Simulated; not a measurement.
# MoS2 (R-3m): one cell under locks on the spin, part 2 of 3

What does it cost to force the spins of MoS2 (R-3m) into other sizes and orders? Cell and atoms stay fixed.

DFT LDA+U (U_eff = 2 eV on Mo d), plane waves, PAW.

**3. Ferromagnetic start, free, natural orbitals of the symmetric run filled by rank**

The COD entry's cell or inner coordinates are ideal or old and differ from later refinements, so a difference from it is no clean test against experiment.

Input file input.yaml:

```yaml
crystal:
  lattice:
    - [1.58550029, 0.91538902, 6.11499825]
    - [-1.58550029, 0.91538902, 6.11499825]
    - [0.0, -1.83077804, 6.11499825]
  atoms:
    - { symbol: Mo, position: [0.0, 0.0, 0.0], spin: 2.0 }
    - { symbol: S, position: [0.75, 0.75, 0.75] }
    - { symbol: S, position: [0.25, 0.25, 0.25] }
basis:
  ecutwfc: 420
  ecutrho_ratio: 4
kpoints:
  mp_grid: { grid: [7, 7, 7] }
hamiltonian:
  xc: lda
  hubbard:
    sites:
      - { site: 0, l: d, u_eff: 2.0, starting_ns: [{ spin: up, occupation_matrix: s0up }, { spin: down, occupation_matrix: s0down }] }
    occupation_matrices:
      s0up:
        matrix:
          - [0.02, 0.0, 0.0, 0.0, 0.0]
          - [0.0, 0.64811, 0.0, 0.0, 0.44965]
          - [0.0, 0.0, 0.64811, 0.44965, 0.0]
          - [0.0, 0.0, 0.44965, 0.34189, 0.0]
          - [0.0, 0.44965, 0.0, 0.0, 0.34189]
      s0down:
        matrix:
          - [0.02, 0.0, 0.0, 0.0, 0.0]
          - [0.0, 0.02, 0.0, 0.0, 0.0]
          - [0.0, 0.0, 0.02, 0.0, 0.0]
          - [0.0, 0.0, 0.0, 0.02, 0.0]
          - [0.0, 0.0, 0.0, 0.0, 0.02]
    ns_hold: { iters: 10 }
scf:
  occupations: { method: gaussian, width: 0.05 }
  lower_state_search: "off"
  max_iter: 150
output:
  forces: true
  stress: true
  eigenvalues: true
  populations: true
  hubbard: { sites: [{ site: 0, l: d }] }
  write_density: true
  write_potential: true
  elf: true
  volumetric_format: npy
magnetization:
  spin_polarized: true
```

The typed matrices are held for 10 cycles.

Launch:

```console
> dft run input.yaml --threads 2 --pin off --max-ram 3072MiB --backend cpu --events-out ev --progress --plain --runs-dir out
```

Standard output:

```text
Warning: RAYON_NUM_THREADS=2 ignored (pool sized by the plan → 2); use --threads N
basis.fft_grid_basis auto: the FFT boxes are laid along the combinations [[1, -1, 0], [0, 1, 0], [0, -1, 1]] of the cell's own vectors, 3.171, 6.383 and 3.171 Å long. The dense box has 24×45×24 points. Along the cell's own vectors, as sized, it would have 45×45×45, 3.52 times as many. Of the 12 symmetry operations that the crystal satisfies within crystal.symmetry.tolerance (time reversal apart; of a slab, those that keep its plane) the dense box along the cell's own vectors carries 12, and the one as laid loses 8 of those. basis.fft_grid_basis: typed keeps the cell's own vectors: state it where this run's energies or levels are differenced outside the engine with another run's, or held beside a run that keeps those vectors. Those combinations have planes normal to reciprocal vector 3, as the cell's own vectors have. Each planar average written beside output.write_density, output.write_potential has a row for each plane of the box: 24. The volumetric files lie along those combinations, not along the cell's own vectors: a cube or XSF file states them, and fields.json those of NumPy files.
Mo: projections on atomic orbitals take those of the free atom [Ar 3d10] 4s2 4p6 4d5 5s1, of charge +0.00 (hamiltonian.pseudopotentials.projection_atoms); the dataset's partial waves leave at most 6.0e-6 of an orbital's norm unspanned inside its sphere
S: projections on atomic orbitals take those of the free atom [Ne] 3s2 3p4, of charge +0.00 (hamiltonian.pseudopotentials.projection_atoms); the dataset's partial waves leave at most 1.6e-7 of an orbital's norm unspanned inside its sphere
Engine: dft, aarch64-unknown-linux-gnu
Pseudopotentials: kind: paw
Pseudopotential: Mo, paw, valence charge 14, recommended cutoff 420 eV (normal), Mo.paw
Pseudopotential: S, paw, valence charge 6, recommended cutoff 420 eV (normal), S.paw
Functional definition: SPW92
  exchange = slater_x
  correlation = pw_c
Crystal: 3 atoms, lattice volume = 53.250 Å³
Basis set: ecut = 420 eV, 1023 PW (Γ), FFT grids on a1−a2, a2, −a2+a3
Bands: 18, of which v1, the nominal top of the filled ones, is band 13 counted from 1 (12 counted from 0)
Symmetry: 12 space group operations
Space group: R-3m (ITA 166), of the structure as read, at distance tolerance 3.8e-5 Å
Magnetic group: BNS 166.97 (UNI 1327), of the structure as read, at distance tolerance 3.8e-5 Å
k-points: 44 of 343
Non-local potential: Mo, projectors of the file, l = 0: 3, l = 1: 2, l = 2: 2, l = 3: 1
Non-local potential: S, projectors of the file, l = 0: 2, l = 1: 2, l = 2: 2
PAW form: soft (Blöchl's): semilocal exchange-correlation on the pseudo side does not see the compensation charge
PAW frozen core: Mo, regenerated for the run's functional, and the local potential with it (the file was generated under x = pbe(κ = 0.804, μ = 0.2195149727645171), c = pbe(β = 0.06672455060314922))
PAW frozen core: S, regenerated for the run's functional, and the local potential with it (the file was generated under x = pbe(κ = 0.804, μ = 0.2195149727645171), c = pbe(β = 0.06672455060314922))
PAW one-centre angular grid: Mo, 590 points (default); XC on 64 Gauss nodes
PAW one-centre angular grid: S, 110 points (default); XC on 64 Gauss nodes
Initial density: superposition of atomic densities (chi_scale 0.1, normalization cell)
Starting moments: Σ|m| = 2 μB on 1 of 3 sites
Initial wavefunctions: pseudopotential atomic-orbital guess
Functional: x = slater, c = lda
SCF iter   1: F=—  HF=-6581.485508 eV  |F-HF|=—  |Δ(HF+E_count)|=         —  Δρ=8.42e-2 (↑8.42e-2 ↓3.84e-2)  dr2=9.04e0  dr2_m=8.57e-1  M=0.994 μB ∫|m|=1.052 μB  β_m=0.30  ethr=3.10e-3  ⟨swp⟩=5.9  Hψ=8723  notcnv=0
preconditioner: auto → Kerker (q_TF=auto, 2.421 Å⁻¹)  [metal: Δε(μ)=0.003 eV  Ē_g=9.964 eV  σ=0.050 eV  W_gap=0.04  n_scr=16 (ndim 8)  ℏωp=21.6 eV  f_vac=0.002  D(μ)=2.52/eV (n_scr^D=28)]
spin=Collinear: Kerker preconditioning applied to the charge; magnetization (m = ρ↑ − ρ↓) channel mixes plain (no charge-response kernel on spin).
SCF iter   2: F=—  HF=-6580.029028 eV  |F-HF|=—  |Δ(HF+E_count)|=    1.46e0  Δρ=4.93e-2 (↑4.93e-2 ↓2.63e-2)  dr2=2.28e0  dr2_m=3.84e-1  M=1.049 μB ∫|m|=1.098 μB  β_m=0.30  ethr=3.10e-3  ⟨swp⟩=3.4  Hψ=3692  notcnv=0  defer=63
SCF iter   3: F=—  HF=-6579.647214 eV  |F-HF|=—  |Δ(HF+E_count)|=   3.82e-1  Δρ=2.93e-2 (↑1.97e-2 ↓2.93e-2)  dr2=5.17e-1  dr2_m=2.41e-1  M=0.699 μB ∫|m|=0.918 μB  β_m=0.30  ethr=3.10e-3  ⟨swp⟩=2.9  Hψ=3057  notcnv=0  defer=63
SCF iter   4: F=—  HF=-6579.860766 eV  |F-HF|=—  |Δ(HF+E_count)|=   2.14e-1  Δρ=3.18e-2 (↑3.18e-2 ↓1.40e-2)  dr2=1.35e0  dr2_m=1.20e-1  M=0.854 μB ∫|m|=0.944 μB  β_m=0.30  ethr=1.99e-3  ⟨swp⟩=3.5  Hψ=3593  notcnv=0  defer=54
SCF iter   5: F=—  HF=-6579.653185 eV  |F-HF|=—  |Δ(HF+E_count)|=   2.08e-1  Δρ=1.70e-2 (↑9.95e-3 ↓1.70e-2)  dr2=1.74e-1  dr2_m=7.88e-2  M=0.618 μB ∫|m|=0.862 μB  β_m=0.30  ethr=1.99e-3  ⟨swp⟩=2.8  Hψ=3024  notcnv=0  defer=55
SCF iter   6: F=—  HF=-6579.646879 eV  |F-HF|=—  |Δ(HF+E_count)|=   6.31e-3  Δρ=9.46e-3 (↑9.33e-3 ↓9.46e-3)  dr2=5.77e-3  dr2_m=4.22e-2  M=0.614 μB ∫|m|=0.856 μB  β_m=0.30  ethr=6.71e-4  ⟨swp⟩=2.0  Hψ=2435  notcnv=0  defer=55
SCF iter   7: F=—  HF=-6579.657931 eV  |F-HF|=—  |Δ(HF+E_count)|=   1.11e-2  Δρ=9.87e-3 (↑6.35e-3 ↓9.87e-3)  dr2=4.01e-2  dr2_m=2.95e-2  M=0.530 μB ∫|m|=0.819 μB  β_m=0.30  ethr=2.22e-5  ⟨swp⟩=2.0  Hψ=2947  notcnv=0  defer=60
Mixer restart at iter 7: flushing history
spin-set hold released at iteration 7 (site moments contracting): the magnetisation degrees of freedom join the quasi-Newton model from the next iteration; the mixer history was flushed
SCF iter   8: F=—  HF=-6579.659047 eV  |F-HF|=—  |Δ(HF+E_count)|=   1.12e-3  Δρ=6.66e-3 (↑5.84e-3 ↓6.66e-3)  dr2=2.61e-3  dr2_m=1.89e-2  M=0.493 μB ∫|m|=0.800 μB  β_m=0.56  ethr=2.22e-5  ⟨swp⟩=2.5  Hψ=2544  notcnv=0  defer=60
SCF iter   9: F=—  HF=-6579.668461 eV  |F-HF|=—  |Δ(HF+E_count)|=   9.41e-3  Δρ=4.58e-3 (↑3.50e-3 ↓4.58e-3)  dr2=4.54e-3  dr2_m=7.67e-3  M=0.354 μB ∫|m|=0.745 μB  β_m=0.78  ethr=1.00e-5  ⟨swp⟩=2.2  Hψ=1907  notcnv=0  defer=60
[... 5 lines left out ...]
SCF iter  14: F=—  HF=-6581.452506 eV  |F-HF|=—  |Δ(HF+E_count)|=   4.70e-2  Δρ=6.49e-3 (↑6.49e-3 ↓6.47e-3)  dr2=4.41e-2  dr2_m=1.38e-2  M=0.167 μB ∫|m|=0.355 μB  β_m=0.53  ethr=2.67e-7  ⟨swp⟩=3.7  Hψ=5145  notcnv=0  defer=66
SCF iter  15: F=—  HF=-6581.516197 eV  |F-HF|=—  |Δ(HF+E_count)|=   6.37e-2  Δρ=4.44e-3 (↑4.44e-3 ↓2.96e-3)  dr2=5.30e-3  dr2_m=5.46e-3  M=0.163 μB ∫|m|=0.241 μB  β_m=0.91  ethr=2.67e-7  ⟨swp⟩=3.6  Hψ=4217  notcnv=0  defer=66
SCF iter  16: F=—  HF=-6581.541220 eV  |F-HF|=—  |Δ(HF+E_count)|=   2.50e-2  Δρ=1.03e-3 (↑1.03e-3 ↓9.40e-4)  dr2=2.56e-4  dr2_m=4.39e-4  M=0.124 μB ∫|m|=0.129 μB  β_m=0.96  ethr=2.67e-7  ⟨swp⟩=3.5  Hψ=4258  notcnv=0  defer=65
SCF iter  17: F=—  HF=-6581.542516 eV  |F-HF|=—  |Δ(HF+E_count)|=   1.30e-3  Δρ=6.47e-4 (↑5.29e-4 ↓6.47e-4)  dr2=3.92e-5  dr2_m=1.57e-4  M=0.085 μB ∫|m|=0.086 μB  β_m=0.98  ethr=2.67e-7  ⟨swp⟩=2.6  Hψ=3054  notcnv=0  defer=64
SCF iter  18: F=—  HF=-6581.543133 eV  |F-HF|=—  |Δ(HF+E_count)|=   6.17e-4  Δρ=3.19e-4 (↑3.19e-4 ↓2.22e-4)  dr2=3.75e-5  dr2_m=3.31e-5  M=0.036 μB ∫|m|=0.036 μB  β_m=0.99  ethr=1.51e-7  ⟨swp⟩=2.3  Hψ=2767  notcnv=0  defer=64
SCF iter  19: F=—  HF=-6581.543245 eV  |F-HF|=—  |Δ(HF+E_count)|=   1.11e-4  Δρ=1.39e-4 (↑1.39e-4 ↓8.52e-5)  dr2=1.04e-5  dr2_m=5.72e-6  M=0.012 μB ∫|m|=0.013 μB  β_m=0.99  ethr=1.44e-7  ⟨swp⟩=2.5  Hψ=2758  notcnv=0  defer=64
SCF iter  20: F=—  HF=-6581.543262 eV  |F-HF|=—  |Δ(HF+E_count)|=   1.71e-5  Δρ=2.48e-5 (↑2.43e-5 ↓2.48e-5)  dr2=3.04e-7  dr2_m=2.60e-7  M=0.002 μB ∫|m|=0.002 μB  β_m=1.00  ethr=3.99e-8  ⟨swp⟩=2.2  Hψ=2373  notcnv=0  defer=64
iter 21 did not close the SCF: its close was put off for a magnetic moment that had not settled (scf_convergence_deferred on its scf_iter line)
SCF iter  21: F=-6581.543262 eV  HF=-6581.543262 eV  |F-HF|=2.04e-9  |Δ(HF+E_count)|=   7.46e-7  Δρ=3.29e-6 (↑3.24e-6 ↓3.29e-6)  dr2=1.15e-8  dr2_m=2.86e-9  M=-0.000 μB ∫|m|=0.000 μB  β_m=1.00  ethr=3.85e-10  ⟨swp⟩=11.4  Hψ=11694  notcnv=0
SCF iter  22: F=-6581.543262 eV  HF=-6581.543262 eV  |F-HF|=4.84e-10  |Δ(HF+E_count)|=   9.39e-9  Δρ=6.95e-7 (↑5.99e-7 ↓6.95e-7)  dr2=1.31e-9  dr2_m=1.61e-11  M=0.000 μB ∫|m|=0.000 μB  ethr=4.42e-11  ⟨swp⟩=5.4  Hψ=8597  notcnv=0
WARN: the starting moments were not kept: the SCF closed with an absolute magnetisation of 4.4e-6 μB, where they sum to 2 μB in size (1 site). That is at most 0.1 of that sum. Measured as dr2_m measures the in/out step, that magnetisation stands 3.6e-12 eV from none, at or under the dr2_threshold of 1.0e-7 eV: it is no larger than a step whose dr2_m would equal this threshold. The system may hold no moment; this SCF shows only that its start led to no more than that. To try another start: raise the starting moments (crystal.atoms[].spin, magnetization.per_species, magnetization.initial_magnetization, or on a non-collinear deck that types none of these the spinor_matrix: blocks that start its atoms; where the total moment is fixed, keep their sum and leave initial_magnetization as it is; typed ones take the place of any that the run laid by itself, positive ones on a crystal's lanthanoids without a Hubbard term where scf.initial_density.shell_occupations: [] is typed) or, if the notice of its spin-set hold's release reads "site moments contracting" or "site moments show no strong build", lengthen the hold (scf.mixing.spin_hold: { on: { confirm: 4 } }). Each may lead to a state that holds a moment. A second SCF, from the converged charge density, with the starting moments and any scf.initial_density.shell_occupations laid on it anew, would have followed, and was not run: the deck does not ask for one (magnetization.retry_lost_moments is false, the default). To let it run, set magnetization.retry_lost_moments: true and run the deck again, where that key's refused combinations let it; where memory then withholds it, that run's warning says so.
WARN: hamiltonian.hubbard: on 2 of 2 specified blocks the occupation matrix of this SCF's result fails the test of the specified filling. At site 0 ↑ (sites count from 0 in the list of atoms of the cell that this SCF solves) the least filled combination of the orbitals specified full has occupation 0.563, and the fullest combination of the orbitals specified empty has occupation 0.539; the filling counts as kept where the first is at least 0.75 and exceeds the second by more than 0.25. The same holds at site 0 ↓. The state of this SCF's result may not hold the specified filling, though these bounds can also misjudge a state that does. This warning does not say which state is lower in energy, or whether the specified filling is a self-consistent state at all; see hamiltonian.hubbard.sites[].starting_ns, Limitations, and scf.initial_density.shell_occupations in the input reference
SCF 1 converged in 22 iterations: F = -6581.543262 eV  dr2 = 1.31e-9
SCF converged after 22 iterations
Magnetization: 0.0000 μB (13.0000 up, 13.0000 down)
Absolute magnetization: 0.0000 μB (∫|ρ↑−ρ↓|, with the PAW one-centre terms)
Spin contamination: 0.0000 ħ² per cell (⟨S²⟩ above its minimum at these occupations)
Per-site moments (μB) at R_I (Å): [(1.2851953987576865e-6, 0.9838642517170558), (4.2003724368239396e-8, 0.9838642517170562), (4.200372439070061e-8, 0.9838642517170558)]
Free energy (F): -6581.543262 eV
Harris-Foulkes:  -6581.543262 eV  (|F-HF|=4.84e-10)
Internal energy: -6581.540401 eV  (E = F + TS)
E sigma→0 (E₀):  -6581.541832 eV
Entropy (-TS):   -0.002862 eV (-0.954 meV/atom)
Fermi energy:    11.018072 eV
--- Per-component energies (eV) ---
  E_band       = -160.343932
  E_kinetic    = 658.850489
  E_local      = -1986.884110  (includes V_loc(G=0)·N_el)
  E_nonlocal   = 206.674398
  E_hartree    = 762.646123
  E_xc         = -376.219658
  E_vxc        = -405.789160  (∫ρ·V_xc dr)
  E_hubbard    = 2.476753  (on-site DFT+U / exact-exchange correction)
  E_vhub       = -0.245156  (the Hubbard potential's part of the band-sum identity)
  E_paw        = -4226.923573  (= ΣΔE_a)
  E_vpaw       = -158.243629  (= ΣTr[D̂ρ^β])
  E_aug_tail   = 0.000025  (compensation charges beyond the density's cutoff)
  E_ewald      = -1622.940059
  E_core_change = 0.779211  (= ΣΔE_core)
  E_smearing   = -0.002862  (= −TS)
  E_closure    = -0.000000  (closes the sum)
  Σ components = -6581.543262   (vs F -6581.543262, Δ=0.00e0)
--- Specified on-site occupations, and those of the state reported ---
  electrons in the specified blocks: 2.1000 specified, 5.1987 found
  site 0 (l=d) ↓: largest change of an orbital's occupation 0.5428; electrons 0.1000 specified, 2.5993 found; spectral distance 1.1220
  site 0 (l=d) ↑: largest change of an orbital's occupation 0.5195; electrons 2.0000 specified, 2.5993 found; spectral distance 1.0006
--- Forces (eV/Å), atoms counted from 1 ---
  atom   1  Mo    -0.00000000    -0.00000000     0.00000000
  atom   2  S      0.00000000    -0.00000000     0.57140835
  atom   3  S      0.00000000     0.00000000    -0.57140835
  max |Σ_I F_I| component: 1.16e-18 eV/Å
--- Stress (GPa, compression-positive) ---
       -1.191301       0.000000       0.000000
        0.000000      -1.191301      -0.000000
        0.000000      -0.000000       3.002778
  P = ⅓ Tr σ = 0.2067 GPa (2.067 kbar)
--- Band table (eV; the first three rows and the last of 88) ---
  k-point 0 ↑: bands = ["-50.6754", "-24.8172", "-24.7197", "-24.7197", "-4.1821", "-2.5176", "3.8337", "6.7838", "6.7838", "9.2187", "9.6361", "9.7864", "9.7864", "10.7432", "10.7432", "14.3694", "14.3694", "16.9726"]
  k-point 1 ↑: bands = ["-50.6676", "-24.8023", "-24.7964", "-24.7372", "-3.8501", "-2.4641", "4.2519", "6.1572", "6.9449", "8.3078", "9.0769", "9.3457", "9.7852", "11.0121", "11.4580", "13.6949", "14.1899", "18.1489"]
  k-point 2 ↑: bands = ["-50.6502", "-24.9674", "-24.7764", "-24.7668", "-3.0400", "-2.2734", "4.8842", "5.7699", "6.1661", "6.9400", "8.6437", "8.8959", "9.2164", "11.7495", "11.8431", "14.1453", "14.1953", "17.7232"]
  k-point 43 ↓: bands = ["-50.6676", "-24.8024", "-24.7964", "-24.7372", "-3.5994", "-2.8345", "5.1943", "5.7108", "6.9727", "7.8674", "8.4454", "9.0444", "10.1215", "11.3465", "11.6940", "13.6109", "14.3878", "18.0659"]
Occupation matrices written to <dir>
--- Löwdin populations: 3 sites ---
  site symbol       q [e]    m [muB]
     0     Mo     13.6952     0.0000
     1      S      6.0510     0.0000
     2      S      6.0510     0.0000
  spilling = 0.007798 (of n_electrons = 26.000000)
--- Occupation matrices: 1 shell (run DFT+U table (all-electron-ortho-atomic); ε = 1.38e-3) ---
  Mo0 d_4D: site group D3d (-3m)
  Mo0 d_4D up     Tr n = 2.5993  λ = 0.467 0.467 0.539 0.563 0.563  [2× x2-y2 0.33 Eg(1.00) | z2 1.00 A1g(1.00) | 2× xz 0.33 Eg(1.00)]
  Mo0 d_4D dn     Tr n = 2.5993  λ = 0.467 0.467 0.539 0.563 0.563  [2× x2-y2 0.33 Eg(1.00) | z2 1.00 A1g(1.00) | 2× xz 0.33 Eg(1.00)]
  specified occupation → Mo0 d_4D up: matrix, ‖Δ‖_F = 1.0006, Tr Δ = -0.5993, displaced = 1.1140, d_λ = 1.0006; orbital distance = 0.0021
  specified occupation → Mo0 d_4D dn: matrix, ‖Δ‖_F = 1.1220, Tr Δ = -2.4993, displaced = 1.2497, d_λ = 1.1220; orbital distance = 0.0000
  Tr n, λ and their labels are of the run-group-symmetrised matrices; stabiliser: 24 of 24 elements of G0×{1,Θ} (closed), max defect 3.2e-6 at τ = 2.9e-4
```

Wall time 8.2 s (2 threads of Arm Neoverse V1, shared host); peak memory 0.4 GiB.

It ends with no gap, pressure 0.2 GPa, no moment over 0.05 μB in any sphere, largest force component 0.57 eV/Å, 12 symmetry operations imposed. The program reports that the typed filling wasn't kept.

The shells' filling, with natural orbitals sorted by occupation:

```
         shell  channel  electrons  over 0.8  0.2 to 0.8  under 0.2
Mo 4d (atom 1)       up       2.60         0           5          0
Mo 4d (atom 1)     down       2.60         0           5          0
```

Axes a, b and c in the maps are those of this run's conventional cell (a, b, c = 3.171, 3.171, 18.345 Å).

Density in a lattice plane of the grid's cell (edges 3.17 and 18.34 Å, at 0.000 of the third edge), which holds Mo and S.

Values in e/Å³, 12 rows by 6 columns:
```
 0.16  0.22  0.43  0.59  0.43  0.22
 0.09  0.07  0.05  0.04  0.05  0.07
-0.02  1.06  0.45  0.16  0.45  1.06
 0.21  0.24  0.48  0.87  0.48  0.24
 0.07  0.15  0.43  0.68  0.43  0.15
 0.02  0.02  0.04  0.06  0.04  0.02
 0.07  0.15  0.43  0.68  0.43  0.15
 0.21  0.24  0.48  0.87  0.48  0.24
-0.02  1.06  0.45  0.16  0.45  1.06
 0.09  0.07  0.05  0.04  0.05  0.07
 0.16  0.22  0.43  0.59  0.43  0.22
 6.34  4.60  0.53  0.24  0.53  4.60
```
Columns run along the first of these edges and rows up along the second, over one cell in 6 and 12 even steps from the bottom left corner. Atoms in the plane (fractional): Mo at (0.00, 0.00), S at (0.00, 0.75), S at (0.00, 0.25).

ELF in the same plane.

Values, 12 rows by 6 columns:
```
0.16 0.33 0.71 0.77 0.71 0.33
0.33 0.16 0.05 0.06 0.05 0.16
0.01 0.64 0.70 0.17 0.70 0.64
0.30 0.22 0.20 0.34 0.20 0.22
0.04 0.22 0.71 0.83 0.71 0.23
0.01 0.02 0.04 0.05 0.04 0.02
0.04 0.23 0.71 0.83 0.71 0.22
0.30 0.22 0.20 0.34 0.20 0.22
0.01 0.64 0.70 0.17 0.70 0.64
0.33 0.16 0.05 0.06 0.05 0.16
0.16 0.33 0.71 0.77 0.71 0.33
0.23 0.73 0.22 0.29 0.22 0.73
```
Columns run along the first of these edges and rows up along the second, over one cell in 6 and 12 even steps from the bottom left corner. Atoms in the plane (fractional): Mo at (0.00, 0.00), S at (0.00, 0.75), S at (0.00, 0.25).

Both are smooth fields of the valence electrons: close to the nuclei they are not physical.

The highest ELF values outside the cores: 0.94 beside S, off the lines to its neighbours, 0.9 Å from S.

**4. Total moment held at first, then free, 1.00 μB per cell**

Input file input.yaml:

```yaml
crystal:
  lattice:
    - [1.58550029, 0.91538902, 6.11499825]
    - [-1.58550029, 0.91538902, 6.11499825]
    - [0.0, -1.83077804, 6.11499825]
  atoms:
    - { symbol: Mo, position: [0.0, 0.0, 0.0], spin: 1.0 }
    - { symbol: S, position: [0.75, 0.75, 0.75] }
    - { symbol: S, position: [0.25, 0.25, 0.25] }
basis:
  ecutwfc: 420
  ecutrho_ratio: 4
kpoints:
  mp_grid: { grid: [7, 7, 7] }
hamiltonian:
  xc: lda
  hubbard: { sites: [{ site: 0, l: d, u_eff: 2.0 }] }
scf:
  occupations: { method: gaussian, width: 0.05 }
  lower_state_search: "off"
  max_iter: 150
output:
  forces: true
  stress: true
  eigenvalues: true
  populations: true
  hubbard: { sites: [{ site: 0, l: d }] }
magnetization:
  spin_polarized: true
  initial_magnetization: 1.0
  spin_locking: { lock_magnetization: soft, n_iters: 6 }
```

The lock is temporary (n_iters 6) and is released on the way.

Launch:

```console
> dft run input.yaml --threads 2 --pin off --max-ram 3072MiB --backend cpu --events-out ev --progress --plain --runs-dir out
```

Standard output, shortened:

```text
Warning: output.stress: scf.convergence.dr2_threshold = 1e-7 eV (the SCF's general default) is looser than the 3e-10 eV advised for a printed stress (1e-10 eV for each atom of the cell: 3). What an SCF threshold leaves in a stress goes as its square root, and in the free energy as the [...]
Warning: RAYON_NUM_THREADS=2 ignored (pool sized by the plan → 2); use --threads N
[...]
Mo: projections on atomic orbitals take those of the free atom [Ar 3d10] 4s2 4p6 4d5 5s1, of charge +0.00 (hamiltonian.pseudopotentials.projection_atoms); the dataset's partial waves leave at most 6.0e-6 of an orbital's norm unspanned inside its sphere
[...]
WARN: the starting moments were not kept: the SCF closed with an absolute magnetisation of 6.3e-6 μB, where they sum to 1 μB in size (1 site). That is at most 0.1 of that sum. Measured as dr2_m measures the in/out step, that magnetisation stands 8.5e-12 eV from none, at or under the [...]
Occupation matrices written to <dir>
--- Löwdin populations: 3 sites ---
  site symbol       q [e]    m [muB]
     0     Mo     13.6952    -0.0000
     1      S      6.0510    -0.0000
     2      S      6.0510    -0.0000
  spilling = 0.007798 (of n_electrons = 26.000000)
--- Occupation matrices: 1 shell (run DFT+U table (all-electron-ortho-atomic); ε = 3.20e-4) ---
  Mo0 d_4D: site group D3d (-3m)
  Mo0 d_4D up     Tr n = 2.5993  λ = 0.467 0.467 0.539 0.563 0.563  [2× x2-y2 0.33 Eg(1.00) | z2 1.00 A1g(1.00) | 2× xz 0.33 Eg(1.00)]
  Mo0 d_4D dn     Tr n = 2.5993  λ = 0.467 0.467 0.539 0.563 0.563  [2× x2-y2 0.33 Eg(1.00) | z2 1.00 A1g(1.00) | 2× xz 0.33 Eg(1.00)]
  Tr n, λ and their labels are of the run-group-symmetrised matrices; stabiliser: 24 of 24 elements of G0×{1,Θ} (closed), max defect 4.1e-6 at τ = 6.8e-5
```

Wall time 6.4 s (2 threads of Arm Neoverse V1, shared host); peak memory 0.39 GiB.

End state: no gap, pressure 0.2 GPa, no moment over 0.05 μB in any sphere, largest force component 0.57 eV/Å, 12 symmetry operations imposed.

How the shells are filled (orbitals counted by the eigenvalues of the occupation matrices):

```
         shell  channel  electrons  over 0.8  0.2 to 0.8  under 0.2
Mo 4d (atom 1)       up       2.60         0           5          0
Mo 4d (atom 1)     down       2.60         0           5          0
```

[end of part 2 of 3]
